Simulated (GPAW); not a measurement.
TiSi2:

```
Ti Si
1.0
     0.00000    4.11752    4.26290
     2.38951    0.00000    4.26290
     2.38951    4.11752    0.00000
Ti Si
2 4
Cartesian
  3.5843 6.1763 6.3943
  2.3895 4.1175 4.2629
  1.1948 3.3975 2.1314
  1.1948 0.7200 2.1314
  2.3895 1.3387 4.2629
  2.3895 6.8963 4.2629
```

The cell is a database's computed one.

| Item | Value |
| --- | --- |
| Program | GPAW 26.7.0 |
| Task | relaxation of cell and atoms |
| Functional | PBE |
| Potentials or basis | GPAW PAW data sets (gpaw-data 1.2.1) |
| Cutoff | 600 eV |
| Basis | pw |
| k mesh | 5 × 5 × 5 |
| Occupations | fermi-dirac, width 0.05 eV |
| Spin | no spin polarisation |

At the start: pressure 2.4 GPa; volume 13.98 Å³/atom.

Question: Where does the relaxation end?

Answer: Over 7 steps the energy falls by 2.7 meV/atom and the volume is 14.21 Å³/atom (+1.6 %); space group Fddd (No. 70, to 0.05 Å).

The path:
| step | energy change (eV) | largest force (eV/Å) | pressure (GPa) | volume (Å³) |
| --- | --- | --- | --- | --- |
| 1 | 0.0000 | 0.0362 | 2.44 | 83.88 |
| 2 | -0.0026 | 0.0344 | 2.19 | 84.01 |
| 3 | -0.0159 | 0.0185 | -0.03 | 85.20 |
| 4 | -0.0160 | 0.0166 | -0.09 | 85.24 |
| 5 | -0.0163 | 0.0108 | -0.16 | 85.27 |
| 6 | -0.0164 | 0.0026 | -0.15 | 85.27 |
| 7 | -0.0164 | 0.0039 | -0.08 | 85.23 |

Final structure:
```xyz
6
Lattice="0.0000 4.1288 4.3048 2.3977 0.0000 4.3048 2.3977 4.1288 0.0000" Properties=species:S:1:pos:R:3 pbc="T T T"
Ti    3.5965    6.1933    6.4572
Ti    2.3977    4.1288    4.3048
Si    1.1988    3.3969    2.1524
Si    1.1988    0.7319    2.1524
Si    2.3977    1.3325    4.3048
Si    2.3977    6.9252    4.3048
```

Caveat: the real-space grid changes only in steps as the cell moves.

The PBE cell relaxation behind this (6 atoms in its input) took 8.8 min of wall time on one thread of Arm Neoverse V2. The host was shared with other jobs.
